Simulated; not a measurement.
# BGeP (singlet): one geometry, many settings

What do other methods and options give for BGeP (singlet) at this geometry, and how long do they take?

Computed with an electronic-structure code, Gaussian basis. Level: the settings change from run to run.

32 further runs of the same task are left out: 3 for a known fault of the program, 12 that didn't finish, 17 set aside as unsound or not needed.

## Step 1: The system

The geometry is a PBE0/def2-TZVP stationary point (not a proven minimum) of the parent state, kept for this charge and spin. No spin-orbit coupling is included. The filled d shell of Ge may be among the frozen orbitals whatever the setting's name suggests; the logs give the count.

3 atoms, charge 0, spin multiplicity 1.

Atoms are counted from 1 here; the program's logs count them from 0.

Bond lengths: B1–Ge2 2.182 Å, B1–P3 1.788 Å, Ge2–P3 2.237 Å. Angles: Ge2–B1–P3 67.8°, B1–Ge2–P3 47.7°, B1–P3–Ge2 64.5°.

## Step 2: CCSDT(Q)/B/STO-3G

in.yaml

```yaml
crystal:
  periodic: [false, false, false]
  atoms:
    - {symbol: B, position_ang: [0.000000, -1.356815, -0.905184]}
    - {symbol: Ge, position_ang: [0.000000, 0.055950, 0.757740]}
    - {symbol: P, position_ang: [0.000000, 0.342363, -1.461116]}
basis:
  gaussian: {orbitals: STO-3G}
magnetization: {spin_polarized: false}
hamiltonian: {xc: {name: r2SCAN}}
correlation: {method: ccsdt_q_b, electrons: outside_noble_gas}
```

The run is started by

```console
> dft run in.yaml --threads 1 --pin off --events-out ev --progress --plain --max-ram 2393MiB
```

The log of the run, cut to the lines that bear on the results:

```text
Functional definition: r2SCAN
  name "r2SCAN"
  cite "Furness, Kaplan, Ning, Perdew & Sun, J. Phys. Chem. Lett. 11, 8208 (2020) doi:10.1021/acs.jpclett.0c02405"
  cite "Furness, Kaplan, Ning, Perdew & Sun, J. Phys. Chem. Lett. 11, 9248 (2020) doi:10.1021/acs.jpclett.0c03077"
  parent r2scan
[...]
484 factors; integrals over basis functions are off by at most 3.5e-8 eV
[...]
mean field -65713.83858408 eV, -2414.9390255253 hartree, gradient 2.1e-6 eV, S^2 0.000000; 4 other end points of the search recorded, 0 dependent functions left out; unrestricted orbitals would lower it
unrestricted determinant -65657.59350221 eV, -2412.8720568909 hartree, S^2 0.9510
20 core orbitals not correlated, not the lowest: weight in the atoms' cores, before any rotation towards them, 0.918 or more for the frozen orbitals, at most 0.033 for the correlated occupied ones
reference -65654.76451313 eV, -2412.7680934598 hartree; 6, 6 occupied and 6, 6 virtual orbitals, 484 factors
second order -4.81836624 eV of doubles, -0.14685079 eV of singles
cycle   1  -4.48647663 eV  change    4.7e-1 eV  update   1.7e-1
[...]
cycle  23  -5.45675115 eV  change   -7.5e-7 eV  update   6.8e-7
perturbative correction -0.04578481 eV, -0.0016825608 hartree
Total energy: -65660.26704910 eV, -2412.9703079268 hartree
```

Run time: 7.5 s. Hardware: 1 thread of Arm Neoverse V2, shared host.

From the report: correlation -5.5025 eV; T1 0.025; largest double amplitude 0.27. The orbitals are Kohn-Sham ones, so correlation energy and T1 don't compare with those on Hartree-Fock orbitals.

## Step 3: BCCD/cc-pVDZ

in.yaml, as its differences from that of step 2:

```diff
@@ -7,5 +7,6 @@
 basis:
-  gaussian: {orbitals: STO-3G}
+  gaussian: {orbitals: cc-pVDZ}
 magnetization: {spin_polarized: false}
-hamiltonian: {xc: {name: r2SCAN}}
-correlation: {method: ccsdt_q_b, electrons: outside_noble_gas}
+hamiltonian: {xc: {name: B3LYP}}
+correlation: {method: bccd, electrons: outside_noble_gas}
+scf: {lower_state_search: full}
```

Same command.

The log of the run, cut to the lines that bear on the results:

```text
Functional definition: B3LYP
  name "B3LYP"
  cite "Stephens, Devlin, Chabalowski & Frisch, J. Phys. Chem. 98, 11623 (1994) doi:10.1021/j100096a001"
  cite "Becke, Phys. Rev. A 38, 3098 (1988) doi:10.1103/PhysRevA.38.3098"
  cite "Lee, Yang & Parr, Phys. Rev. B 37, 785 (1988) doi:10.1103/PhysRevB.37.785"
  cite "Vosko, Wilk & Nusair, Can. J. Phys. 58, 1200 (1980) doi:10.1139/p80-159"
[...]
654 factors; integrals over basis functions are off by at most 7.8e-4 eV
[...]
mean field -66481.22632687 eV, -2443.1400049189 hartree, gradient 9.4e-7 eV, S^2 0.000000; 0 other end points of the search recorded, 0 dependent functions left out; unrestricted orbitals would lower it
[...]
unrestricted determinant -66414.03059748 eV, -2440.6706074107 hartree, S^2 0.8097
20 core orbitals not correlated: weight in the atoms' cores, before any rotation towards them, 0.999 or more for the frozen orbitals, at most 0.000 for the correlated occupied ones
reference -66412.86524617 eV, -2440.6277815399 hartree; 6, 6 occupied and 33, 33 virtual orbitals, 654 factors
second order -7.73750638 eV of doubles, -0.30208864 eV of singles
cycle   1  -7.78650811 eV  change    2.4e-1 eV  update   1.3e-1
[...]
cycle  15  -8.24079504 eV  change    3.5e-6 eV  update   1.0e-5
WARN: the results are in doubt because among natural orbitals full CI differs from the method by -0.081 eV
Total energy: -66421.10604121 eV, -2440.9306251717 hartree
In doubt: among natural orbitals full CI differs from the method by -0.081 eV
```

It took 3.1 s on 1 thread of Arm Neoverse V2, shared host.

From the report: correlation -8.2408 eV; largest double amplitude 0.11. The program marks this result as in doubt; its last lines say why.

## Step 4: CASSCF(6,5)/cc-pVDZ

in.yaml

```yaml
crystal:
  periodic: [false, false, false]
  atoms:
    - {symbol: B, position_ang: [0.000000, -1.356815, -0.905184]}
    - {symbol: Ge, position_ang: [0.000000, 0.055950, 0.757740]}
    - {symbol: P, position_ang: [0.000000, 0.342363, -1.461116]}
basis:
  gaussian: {orbitals: cc-pVDZ, fitting: {mean_field: def2-universal-jkfit}}
correlation: {active_space: {window: {electrons: 6, orbitals: 5}, states: [{multiplicity: 1, weights: [1, 1]}, {multiplicity: 3, weights: [1]}], root: 1}}
scf: {lower_state_search: full}
output: {forces: true}
```

Launched as before.

The log of the run, cut to the lines that bear on the results:

```text
Functional definition: HF
  name "HF"
  cite "Fock, Z. Phys. 61, 126 (1930) doi:10.1007/BF01340294"
  parent pbe
[...]
469 factors; integrals over basis functions are off by at most 2.3e-2 eV
[...]
mean field -66413.50416890 eV, -2440.6512615172 hartree, gradient 9.2e-6 eV, S^2 0.000000; 0 other end points of the search recorded, 0 dependent functions left out
reference -66413.50416890 eV, -2440.6512615172 hartree; 26, 26 occupied and 33, 33 virtual orbitals, 469 factors
state -66414.48943920 eV, -2440.6874695326 hartree
state -66412.72561904 eV, -2440.6226503375 hartree
state -66414.17464616 eV, -2440.6759011020 hartree
[...]
Total energy: -66412.72561904 eV, -2440.6226503375 hartree
Atom 0 at     0.000000    -1.356815    -0.905184 Å, force     0.000000    -0.849312     2.240076 eV/Å
Atom 1 at     0.000000     0.055950     0.757740 Å, force     0.000000    -1.359482    -1.109005 eV/Å
Atom 2 at     0.000000     0.342363    -1.461116 Å, force    -0.000000     2.208794    -1.131070 eV/Å
Dipole moment:    -0.000000     0.179516     0.358153 e Å
```

It took 2.7 s on 1 thread of Arm Neoverse V2, shared host.

From the report: 100 determinants; active occupations (of the averaged states) 1.95, 1.92, 1.34, 0.73, 0.06.

## Step 5: CASSCF(8,6)/cc-pVDZ

in.yaml

```yaml
crystal:
  periodic: [false, false, false]
  atoms:
    - {symbol: B, position_ang: [0.000000, -1.356815, -0.905184]}
    - {symbol: Ge, position_ang: [0.000000, 0.055950, 0.757740]}
    - {symbol: P, position_ang: [0.000000, 0.342363, -1.461116]}
basis:
  gaussian: {orbitals: cc-pVDZ}
hamiltonian: {pseudopotentials: {relativity: none}}
correlation: {active_space: {window: {electrons: 8, orbitals: 6}}}
accuracy: high
output: {forces: true}
```

The command is unchanged.

The log of the run, cut to the lines that bear on the results:

```text
Functional definition: HF
  name "HF"
  cite "Fock, Z. Phys. 61, 126 (1930) doi:10.1007/BF01340294"
  parent pbe
[...]
1244 factors; integrals over basis functions are off by at most 4.4e-9 eV
[...]
mean field -66413.50667428 eV, -2440.6513535881 hartree, gradient 2.6e-8 eV, S^2 0.000000; 0 other end points of the search recorded, 0 dependent functions left out
reference -66413.50667428 eV, -2440.6513535881 hartree; 26, 26 occupied and 33, 33 virtual orbitals, 1244 factors
state -66414.82148969 eV, -2440.6996721631 hartree
[...]
Total energy: -66414.82148969 eV, -2440.6996721631 hartree
Atom 0 at     0.000000    -1.356815    -0.905184 Å, force     0.000000     2.011662     1.073098 eV/Å
Atom 1 at     0.000000     0.055950     0.757740 Å, force    -0.000000    -1.440792     0.890944 eV/Å
Atom 2 at     0.000000     0.342363    -1.461116 Å, force    -0.000000    -0.570870    -1.964042 eV/Å
Dipole moment:     0.000000     0.079634     0.149950 e Å
```

It took 12 s on 1 thread of Arm Neoverse V2, shared host.

From the report: 225 determinants; active occupations 1.99, 1.99, 1.95, 1.84, 0.17, 0.05.

## Step 6: CISD/cc-pVDZ

in.yaml

```yaml
crystal:
  periodic: [false, false, false]
  atoms:
    - {symbol: B, position_ang: [0.000000, -1.356815, -0.905184]}
    - {symbol: Ge, position_ang: [0.000000, 0.055950, 0.757740]}
    - {symbol: P, position_ang: [0.000000, 0.342363, -1.461116]}
basis:
  gaussian: {orbitals: cc-pVDZ}
correlation: {active_space: {ras: {orbitals: [6, 0, 33], electrons: 12, max_holes: 2, max_particles: 2}, fixed_orbitals: true}}
scf: {lower_state_search: off}
```

Launched as before.

The log of the run, cut to the lines that bear on the results:

```text
Functional definition: HF
  name "HF"
  cite "Fock, Z. Phys. 61, 126 (1930) doi:10.1007/BF01340294"
  parent pbe
[...]
654 factors; integrals over basis functions are off by at most 7.8e-4 eV
[...]
mean field -66413.50656452 eV, -2440.6513495544 hartree, gradient 3.5e-6 eV, S^2 0.000000; 0 other end points of the search recorded, 0 dependent functions left out
reference -66413.50656452 eV, -2440.6513495544 hartree; 26, 26 occupied and 33, 33 virtual orbitals, 654 factors
state -66420.41267079 eV, -2440.9051442790 hartree
Total energy: -66420.41267079 eV, -2440.9051442790 hartree
Checks for a lower state left out: stability, starts, cluster_reference, orbital_swaps, neighbouring_geometries, increment
```

Wall time 1.2 s (1 thread of Arm Neoverse V2, shared host).

From the report: 28,953 determinants.

## Step 7: CCSD/def2-SVPD

in.yaml

```yaml
crystal:
  periodic: [false, false, false]
  atoms:
    - {symbol: B, position_ang: [0.000000, -1.356815, -0.905184]}
    - {symbol: Ge, position_ang: [0.000000, 0.055950, 0.757740]}
    - {symbol: P, position_ang: [0.000000, 0.342363, -1.461116]}
basis:
  gaussian: {orbitals: def2-SVPD}
magnetization: {spin_polarized: false}
hamiltonian: {xc: {name: PBE0}}
correlation: {method: ccsd, electrons: outside_noble_gas}
accuracy: high
scf: {lower_state_search: off}
```

Same command.

The log of the run, cut to the lines that bear on the results:

```text
Functional definition: PBE0
  name "PBE0"
  cite "Adamo & Barone, J. Chem. Phys. 110, 6158 (1999) doi:10.1063/1.478522"
  cite "Perdew, Burke & Ernzerhof, Phys. Rev. Lett. 77, 3865 (1996) doi:10.1103/PhysRevLett.77.3865"
  parent pbe
[...]
1513 factors; integrals over basis functions are off by at most 4.3e-9 eV
[...]
mean field -66458.18433594 eV, -2442.2932273706 hartree, gradient 7.5e-8 eV, S^2 0.000000; 0 other end points of the search recorded, 0 dependent functions left out
20 core orbitals not correlated: weight in the atoms' cores, before any rotation towards them, 0.999 or more for the frozen orbitals, at most 0.000 for the correlated occupied ones
reference -66403.16327487 eV, -2440.2712406707 hartree; 6, 6 occupied and 56, 56 virtual orbitals, 1513 factors
second order -7.97357004 eV of doubles, -0.24191044 eV of singles
cycle   1  -7.93281228 eV  change    2.7e-1 eV  update   1.3e-1
[...]
cycle  30  -8.41879648 eV  change  -4.6e-10 eV  update   1.2e-9
Total energy: -66411.58207135 eV, -2440.5806257350 hartree
Checks for a lower state left out: stability, starts, cluster_reference, orbital_swaps, neighbouring_geometries, increment
```

Run time: 5.5 s. Hardware: 1 thread of Arm Neoverse V2, shared host.

From the report: correlation -8.4188 eV; T1 0.014; largest double amplitude 0.10. The orbitals are Kohn-Sham ones, so correlation energy and T1 don't compare with those on Hartree-Fock orbitals.

## Step 8: BCCD on RHF/cc-pVDZ

in.yaml

```yaml
crystal:
  periodic: [false, false, false]
  atoms:
    - {symbol: B, position_ang: [0.000000, -1.356815, -0.905184]}
    - {symbol: Ge, position_ang: [0.000000, 0.055950, 0.757740]}
    - {symbol: P, position_ang: [0.000000, 0.342363, -1.461116]}
basis:
  gaussian: {orbitals: cc-pVDZ}
magnetization: {spin_polarized: false}
correlation: {method: bccd, electrons: outside_noble_gas}
output: {forces: true}
```

Launched as before.

The log of the run, cut to the lines that bear on the results:

```text
Functional definition: HF
  name "HF"
  cite "Fock, Z. Phys. 61, 126 (1930) doi:10.1007/BF01340294"
  parent pbe
[...]
654 factors; integrals over basis functions are off by at most 7.8e-4 eV
[...]
mean field -66413.50656452 eV, -2440.6513495544 hartree, gradient 3.5e-6 eV, S^2 0.000000; 1 other end points of the search recorded, 0 dependent functions left out; unrestricted orbitals would lower it
determinant -66413.50656452 eV, -2440.6513495544 hartree, with singles and doubles -66421.37766104 eV, -2440.9406070164 hartree
determinant -66410.49291669 eV, -2440.5406000396 hartree, with singles and doubles -66418.86033949 eV, -2440.8480971556 hartree
20 core orbitals not correlated: weight in the atoms' cores, before any rotation towards them, 0.999 or more for the frozen orbitals, at most 0.000 for the correlated occupied ones
reference -66413.50656452 eV, -2440.6513495544 hartree; 6, 6 occupied and 33, 33 virtual orbitals, 654 factors
second order -7.13399207 eV of doubles, -0.00000000 eV of singles
cycle   1  -7.82575657 eV  change    4.5e-2 eV  update   1.5e-2
[...]
cycle  15  -7.83513734 eV  change    5.6e-7 eV  update   9.7e-7
[...]
Total energy: -66421.34170186 eV, -2440.9392855408 hartree
Atom 0 at     0.000000    -1.356815    -0.905184 Å, force    -0.000000     1.541656     1.310882 eV/Å
Atom 1 at     0.000000     0.055950     0.757740 Å, force     0.000000    -1.544049     1.192500 eV/Å
Atom 2 at     0.000000     0.342363    -1.461116 Å, force    -0.000000     0.002394    -2.503382 eV/Å
Dipole moment:    -0.000000     0.145118     0.132781 e Å
```

Run time: 3.5 s. Hardware: 1 thread of Arm Neoverse V2, shared host.

From the report: correlation -7.8351 eV; largest double amplitude 0.11.

## Step 9: NEVPT2(2,6)/cc-pVDZ

in.yaml, as its differences from that of step 8:

```diff
@@ -8,4 +8,2 @@
   gaussian: {orbitals: cc-pVDZ}
-magnetization: {spin_polarized: false}
-correlation: {method: bccd, electrons: outside_noble_gas}
-output: {forces: true}
+correlation: {method: sc_nevpt2, electrons: outside_noble_gas, active_space: {window: {electrons: 2, orbitals: 6}, states: [{multiplicity: 1, weights: [1, 1]}], root: 0}}
```

Launched as before.

The log of the run, cut to the lines that bear on the results:

```text
Functional definition: HF
  name "HF"
  cite "Fock, Z. Phys. 61, 126 (1930) doi:10.1007/BF01340294"
  parent pbe
[...]
1160 factors; integrals over basis functions are off by at most 1.5e-7 eV
[...]
mean field -66413.50667408 eV, -2440.6513535810 hartree, gradient 2.2e-6 eV, S^2 0.000000; 0 other end points of the search recorded, 0 dependent functions left out; unrestricted orbitals would lower it
reference -66413.50667408 eV, -2440.6513535810 hartree; 26, 26 occupied and 33, 33 virtual orbitals, 1160 factors
state -66414.12903701 eV, -2440.6742249966 hartree
state -66412.23565321 eV, -2440.6046444252 hartree
state -66414.12903701 eV, -2440.6742249966 hartree; corrected -66420.54891338 eV, -2440.9101511017 hartree
state -66412.23565321 eV, -2440.6046444252 hartree; corrected -66419.06677925 eV, -2440.8556836772 hartree
state -66414.08253769 eV, -2440.6725161781 hartree
state -66412.28188964 eV, -2440.6063435827 hartree
state -66414.08253769 eV, -2440.6725161781 hartree; corrected -66420.46948522 eV, -2440.9072321707 hartree
state -66412.28188964 eV, -2440.6063435827 hartree; corrected -66419.01056880 eV, -2440.8536179812 hartree
state -66414.12903701 eV, -2440.6742249966 hartree; corrected -66420.54891338 eV, -2440.9101511017 hartree
state -66412.23565321 eV, -2440.6046444252 hartree; corrected -66419.06677925 eV, -2440.8556836772 hartree
Total energy: -66420.54891338 eV, -2440.9101511017 hartree
```

Run time: 22 s. Hardware: 1 thread of Arm Neoverse V2, shared host.

From the report: 26 determinants; active occupations (of the averaged states) 1.42, 0.54, 0.02, 0.01, 0.01, 0.00.

## Step 10: BCCD(T)/cc-pVDZ

in.yaml

```yaml
crystal:
  periodic: [false, false, false]
  atoms:
    - {symbol: B, position_ang: [0.000000, -1.356815, -0.905184]}
    - {symbol: Ge, position_ang: [0.000000, 0.055950, 0.757740]}
    - {symbol: P, position_ang: [0.000000, 0.342363, -1.461116]}
basis:
  gaussian: {orbitals: cc-pVDZ}
magnetization: {spin_polarized: true, initial_magnetization: 0}
hamiltonian: {xc: {name: PBE0}}
correlation: {method: bccd_t, electrons: outside_noble_gas}
accuracy: high
output: {forces: true}
```

Launched as before.

The log of the run, cut to the lines that bear on the results:

```text
Functional definition: PBE0
  name "PBE0"
  cite "Adamo & Barone, J. Chem. Phys. 110, 6158 (1999) doi:10.1063/1.478522"
  cite "Perdew, Burke & Ernzerhof, Phys. Rev. Lett. 77, 3865 (1996) doi:10.1103/PhysRevLett.77.3865"
  parent pbe
[...]
1244 factors; integrals over basis functions are off by at most 4.4e-9 eV
[...]
mean field -66468.03894487 eV, -2442.6553775689 hartree, gradient 4.4e-8 eV, S^2 0.599778; 5 other end points of the search recorded, 0 dependent functions left out
20 core orbitals not correlated: weight in the atoms' cores, before any rotation towards them, 0.999 or more for the frozen orbitals, at most 0.000 for the correlated occupied ones
reference -66413.48422386 eV, -2440.6505285502 hartree; 6, 6 occupied and 33, 33 virtual orbitals, 1244 factors
second order -7.10439326 eV of doubles, -0.23370579 eV of singles
cycle   1  -7.28283924 eV  change    4.9e-2 eV  update   1.1e-1
[...]
cycle  55  -7.67940253 eV  change  -8.1e-10 eV  update  4.3e-10
perturbative correction -0.57262911 eV, -0.0210437315 hartree
[...]
Total energy: -66421.73625549 eV, -2440.9537851193 hartree
Atom 0 at     0.000000    -1.356815    -0.905184 Å, force     0.000000     1.638269     1.562024 eV/Å
Atom 1 at     0.000000     0.055950     0.757740 Å, force     0.000000    -1.804830     1.535318 eV/Å
Atom 2 at     0.000000     0.342363    -1.461116 Å, force     0.000000     0.166561    -3.097342 eV/Å
Dipole moment:     0.000000     0.143510     0.106888 e Å
```

It took 53 s on 1 thread of Arm Neoverse V2, shared host; peak memory 0.39 GiB.

From the report: ⟨S²⟩ of the determinant 0.600 (pure singlet: 0.00); correlation -8.2520 eV; largest double amplitude 0.08. The determinant is far from a pure spin state, so its energy mixes those of several spin states (harmless only where they are near-degenerate, as at dissociation).

## Step 11: All runs side by side

 † marks a result that the program doubts.

| level | correlated | functions | energy (eV) | time |
| --- | --- | --- | --- | --- |
| CCSDT(Q)/B/STO-3G (on r2SCAN orbitals) | outside noble gas | 32 | -65660.2670 | 7.5 s |
| BCCD/cc-pVDZ (on B3LYP orbitals) † | outside noble gas | 59 | -66421.1060 | 3.1 s |
| CASSCF(6,5)/cc-pVDZ (excited root 1 of an average) |  | 59 | -66412.7256 | 2.7 s |
| CASSCF(8,6)/cc-pVDZ |  | 59 | -66414.8215 | 12 s |
| CISD/cc-pVDZ | outside noble gas | 59 | -66420.4127 | 1.2 s |
| CCSD/def2-SVPD (on PBE0 orbitals) | outside noble gas | 82 | -66411.5821 | 5.5 s |
| BCCD on RHF/cc-pVDZ | outside noble gas | 59 | -66421.3417 | 3.5 s |
| NEVPT2(2,6)/cc-pVDZ (lowest root of an average) | outside noble gas | 59 | -66420.5489 | 22 s |
| BCCD(T)/cc-pVDZ (on PBE0 orbitals) | outside noble gas | 59 | -66421.7363 | 53 s |

## Step 12: Results

| quantity | value |
| --- | --- |
| runs | 9 |
| quickest | CISD/cc-pVDZ, 1.2 s |
| slowest | BCCD(T)/cc-pVDZ (on PBE0 orbitals), 53 s |

What this shows: Total energies in different bases, with other cores or another treatment of relativity can't be set against each other. BCCD(T)/cc-pVDZ (on PBE0 orbitals) took 44 times as long as CISD/cc-pVDZ; the jobs differ in more than the method.
